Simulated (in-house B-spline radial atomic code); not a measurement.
# Np⁸⁴⁺: excited configurations

Wanted: excitation energies of Np⁸⁴⁺ as differences of total energies (ΔSCF).

The numbers are computed with in-house B-spline radial atomic code version 1 (Dirac-Hartree-Fock, average of configuration, Fermi nucleus, basis-set limit), except any that are marked as measured or tabulated.

## (1) The atom as given

```
element       : neptunium (Z = 93)
charge        : +84
electrons     : 9
configuration : [He] 2s2 2p5
Hamiltonian   : Dirac-Coulomb
nucleus       : Fermi, rms radius 5.744 fm
```

Outer shells as boxes (Hund's rule):

[He] 2s2 2p5
```
[He] core
2s [↑↓]
2p [↑↓][↑↓][↑ ]
```

The boxes draw the filling by Hund's rule, which heavy ions in jj coupling don't follow; these runs average over all states of the configuration.

The run's settings:

```ini
Z = 93
electrons = 9.0
configuration = [He] 2s2 2p5
hamiltonian = dirac
method = hf
spin_polarised = False
nucleus = fermi
rms_radius = 5.743554869145866
mass_number = 237
atomic_mass = 237.04817164
speed_of_light = 137.035999084
```

This reference run was done before. Its total energy is -17630.974130 hartree, and its levels are (the highest eight at most):

| orbital | occupation | energy (eV) | <r> (bohr) |
| --- | --- | --- | --- |
| 1s1/2 | 2 | -128945.8 | 0.01342 |
| 2s1/2 | 2 | -31216.0 | 0.05461 |
| 2p1/2 | 1.66667 | -30591.5 | 0.04409 |
| 2p3/2 | 3.33333 | -26376.7 | 0.05391 |

## (2) [He] 2s2 2p4 5d1

Settings: those of step 1 with these lines changed.

```diff
@@ -2,3 +2,3 @@
 electrons = 9.0
-configuration = [He] 2s2 2p5
+configuration = [He] 2s2 2p4 5d1
 hamiltonian = dirac
```

From the run's result record (rounded, not every field):

```text
{
  "status": "converged",
  "iterations": 7,
  "energy [hartree]": {"total": -16758.3926462, "kinetic": 22072.800259, "nuclear": -39465.9740737, "coulomb": 773.526674199, "exact_exchange": -138.745505628},
  "breit [hartree]": {"gaunt": 25.25925, "retardation": -1.870456, "frequency_dependence": -0.5556331},
  "qed [hartree]": {"self_energy": 32.92858, "uehling": -8.567114, "wichmann_kroll": 0.4607243},
  "total_with_corrections [hartree]": -16710.7068774,
  "orbitals [hartree, bohr; first row names the columns]": [
    ["name", "occ", "eps", "<r>"],
    ["1s1/2", 2.0, -4759.0146, 0.01341],
    ["2s1/2", 2.0, -1159.1917, 0.054425],
    ["2p1/2", 1.3333, -1138.8886, 0.043884],
    ["2p3/2", 2.6667, -982.66027, 0.053623],
    ["5d3/2", 0.4, -149.55287, 0.38937],
    ["5d5/2", 0.6, -147.3871, 0.3959]
  ],
  "sum_r [bohr^k]": {"-1": 424.5155, "1": 0.7304691, "2": 0.1962287},
  "energy_minus_base [hartree]": 872.581484,
  "energy_minus_base_with_corrections [hartree]": 870.163283
}
```

It took 0.35 s on 1 thread, shared host.

energy_minus_base is the energy less that of the reference run.

## (3) [He] 2s1 2p5 6g1

Settings: those of step 2 with these lines changed.

```diff
@@ -2,3 +2,3 @@
 electrons = 9.0
-configuration = [He] 2s2 2p4 5d1
+configuration = [He] 2s1 2p5 6g1
 hamiltonian = dirac
```

Main fields:

```text
{
  "status": "converged",
  "iterations": 7,
  "energy [hartree]": {"total": -16584.8925621, "kinetic": 21585.65033, "nuclear": -38805.8525022, "coulomb": 767.534680397, "exact_exchange": -132.225070342},
  "breit [hartree]": {"gaunt": 25.75232, "retardation": -2.035412, "frequency_dependence": -0.7298964},
  "qed [hartree]": {"self_energy": 30.90418, "uehling": -8.003662, "wichmann_kroll": 0.4324059},
  "total_with_corrections [hartree]": -16538.5445566,
  "orbitals [hartree, bohr; first row names the columns]": [
    ["name", "occ", "eps", "<r>"],
    ["1s1/2", 2.0, -4758.6505, 0.013417],
    ["2s1/2", 1.0, -1161.2871, 0.054409],
    ["2p1/2", 1.6667, -1138.3368, 0.04389],
    ["2p3/2", 3.3333, -981.83514, 0.05366],
    ["6g7/2", 0.44444, -101.16564, 0.5113],
    ["6g9/2", 0.55556, -100.83724, 0.51363]
  ],
  "sum_r [bohr^k]": {"-1": 417.4065, "1": 0.8458537, "2": 0.315772},
  "energy_minus_base [hartree]": 1046.08157,
  "energy_minus_base_with_corrections [hartree]": 1042.3256
}
```

Run time: 0.41 s. Hardware: 1 thread, shared host.

## (4) [He] 2s2 2p4 5f1

Settings: those of step 3 with these lines changed.

```diff
@@ -2,3 +2,3 @@
 electrons = 9.0
-configuration = [He] 2s1 2p5 6g1
+configuration = [He] 2s2 2p4 5f1
 hamiltonian = dirac
```

Main fields:

```text
{
  "status": "converged",
  "iterations": 7,
  "energy [hartree]": {"total": -16756.2803895, "kinetic": 22067.8804869, "nuclear": -39459.0358352, "coulomb": 773.418392662, "exact_exchange": -138.543433936},
  "breit [hartree]": {"gaunt": 25.21714, "retardation": -1.859971, "frequency_dependence": -0.5554735},
  "qed [hartree]": {"self_energy": 32.92609, "uehling": -8.567386, "wichmann_kroll": 0.4607381},
  "total_with_corrections [hartree]": -16708.62878,
  "orbitals [hartree, bohr; first row names the columns]": [
    ["name", "occ", "eps", "<r>"],
    ["1s1/2", 2.0, -4759.091, 0.01341],
    ["2s1/2", 2.0, -1159.1422, 0.05442],
    ["2p1/2", 1.3333, -1138.8745, 0.04388],
    ["2p3/2", 2.6667, -982.61197, 0.053617],
    ["5f5/2", 0.42857, -146.69409, 0.36259],
    ["5f7/2", 0.57143, -145.72626, 0.3658]
  ],
  "sum_r [bohr^k]": {"-1": 424.4409, "1": 0.7015722, "2": 0.1711349},
  "energy_minus_base [hartree]": 874.693741,
  "energy_minus_base_with_corrections [hartree]": 872.24138
}
```

Run time: 0.39 s. Hardware: 1 thread, shared host.

Radial density 4πr²n(r) and radial functions P(r) = rR(r):

| r (bohr) | 4πr²n | 2p3/2 | 5f7/2 |
| --- | --- | --- | --- |
| 0.00114 | 27.36 | 0.0297 | 0.0000 |
| 0.00164 | 42.67 | 0.0575 | 0.0000 |
| 0.00238 | 64.34 | 0.1120 | 0.0000 |
| 0.00345 | 90.95 | 0.2145 | 0.0000 |
| 0.00499 | 117.3 | 0.4002 | 0.0001 |
| 0.00722 | 133.6 | 0.7242 | 0.0003 |
| 0.0105 | 128.9 | 1.2621 | 0.0012 |
| 0.0151 | 106.3 | 2.0297 | 0.0045 |
| 0.0219 | 90.05 | 3.0061 | 0.0165 |
| 0.0317 | 101.6 | 3.8829 | 0.0569 |
| 0.0459 | 108.3 | 4.1324 | 0.1775 |
| 0.0664 | 67.64 | 3.3295 | 0.4751 |
| 0.0961 | 18.81 | 1.7949 | 1.0069 |
| 0.139 | 3.438 | 0.5426 | 1.4214 |
| 0.201 | 0.5015 | 0.0711 | 0.7060 |
| 0.292 | 1.663 | 0.0026 | -1.2670 |
| 0.422 | 3.501 | 0.0000 | -1.8746 |
| 0.611 | 0.4049 | 0.0000 | -0.6441 |
| 0.884 | 0.001977 | 0.0000 | -0.0455 |
| 1.28 | 1.342e-07 | 0.0000 | -0.0004 |

On the record's full grid the radial density has clear maxima near r = 0.0087, 0.038, 0.35 bohr.

## (5) Configuration [He] 2s2 2p4 3p1

Settings: those of step 4 with these lines changed.

```diff
@@ -2,3 +2,3 @@
 electrons = 9.0
-configuration = [He] 2s2 2p4 5f1
+configuration = [He] 2s2 2p4 3p1
 hamiltonian = dirac
```

Main fields:

```text
{
  "status": "converged",
  "iterations": 7,
  "energy [hartree]": {"total": -17051.1865671, "kinetic": 22430.4339166, "nuclear": -40162.556364, "coulomb": 820.967355423, "exact_exchange": -140.031475052},
  "breit [hartree]": {"gaunt": 25.92344, "retardation": -1.984174, "frequency_dependence": -0.5926703},
  "qed [hartree]": {"self_energy": 33.02518, "uehling": -8.575704, "wichmann_kroll": 0.4613513},
  "total_with_corrections [hartree]": -17002.8987377,
  "orbitals [hartree, bohr; first row names the columns]": [
    ["name", "occ", "eps", "<r>"],
    ["1s1/2", 2.0, -4752.0416, 0.013412],
    ["2s1/2", 2.0, -1153.8533, 0.054467],
    ["2p1/2", 1.3333, -1133.3071, 0.043906],
    ["2p3/2", 2.6667, -977.37521, 0.053656],
    ["3p1/2", 0.33333, -470.27989, 0.12249],
    ["3p3/2", 0.66667, -426.43641, 0.13686]
  ],
  "sum_r [bohr^k]": {"-1": 432.0057, "1": 0.4694486, "2": 0.0405564},
  "energy_minus_base [hartree]": 579.787563,
  "energy_minus_base_with_corrections [hartree]": 577.971423
}
```

Run time: 0.25 s. Hardware: 1 thread, shared host.

## (6) Configuration [He] 2s2 2p4 4p1

Settings: those of step 5 with these lines changed.

```diff
@@ -2,3 +2,3 @@
 electrons = 9.0
-configuration = [He] 2s2 2p4 3p1
+configuration = [He] 2s2 2p4 4p1
 hamiltonian = dirac
```

Main fields:

```text
{
  "status": "converged",
  "iterations": 7,
  "energy [hartree]": {"total": -16853.7178258, "kinetic": 22194.5609917, "nuclear": -39697.9966516, "coulomb": 788.747061507, "exact_exchange": -139.029227516},
  "breit [hartree]": {"gaunt": 25.4957, "retardation": -1.910895, "frequency_dependence": -0.5704855},
  "qed [hartree]": {"self_energy": 32.96707, "uehling": -8.57107, "wichmann_kroll": 0.4610063},
  "total_with_corrections [hartree]": -16805.8160864,
  "orbitals [hartree, bohr; first row names the columns]": [
    ["name", "occ", "eps", "<r>"],
    ["1s1/2", 2.0, -4756.7386, 0.013411],
    ["2s1/2", 2.0, -1157.472, 0.054436],
    ["2p1/2", 1.3333, -1137.0904, 0.043891],
    ["2p3/2", 2.6667, -980.95471, 0.053631],
    ["4p1/2", 0.33333, -255.58946, 0.23621],
    ["4p3/2", 0.66667, -237.57393, 0.25535]
  ],
  "sum_r [bohr^k]": {"-1": 427.0104, "1": 0.5862021, "2": 0.09099376},
  "energy_minus_base [hartree]": 777.256304,
  "energy_minus_base_with_corrections [hartree]": 775.054074
}
```

Run time: 0.24 s. Hardware: 1 thread, shared host.

## (7) Energies above the reference

| net move | configuration | energy above the reference (eV) | with Breit, QED, recoil (eV) | largest <r> (bohr) |
| --- | --- | --- | --- | --- |
| 2p → 3p | [He] 2s2 2p4 3p1 | 15776.8 | 15727.4 | 0.137 |
| 2p → 4p | [He] 2s2 2p4 4p1 | 21150.2 | 21090.3 | 0.255 |
| 2p → 5d | [He] 2s2 2p4 5d1 | 23744.2 | 23678.3 | 0.396 |
| 2p → 5f | [He] 2s2 2p4 5f1 | 23801.6 | 23734.9 | 0.366 |
| 2s → 6g | [He] 2s1 2p5 6g1 | 28465.3 | 28363.1 | 0.514 |

Quantum defects of the promoted electron, δ = n − ζ/√(−2ε) with ζ = 85 and ε its orbital energy in hartree:

| promotion | δ |
| --- | --- |
| 2p → 3p | 0.138 |
| 2p → 4p | 0.149 |
| 2p → 5d | 0.064 |
| 2p → 5f | 0.028 |
| 2s → 6g | 0.019 |

**Reading.** The lowest of them is 2p → 3p at 15776.8 eV and the highest 2s → 6g at 28465.3 eV. Koopmans' estimate of the ionisation threshold is 26376.7 eV; 1 configuration exceeds it by over 2 % and could autoionise. Of those tabulated, the defect is largest for 4p (0.15) and least for 6g (0.02). Two partly filled shells share a symmetry and can mix in the average, which may lower the energy, for: 2p → 3p; 2p → 4p. These are averages over configurations, without correlation, not spectroscopic levels.
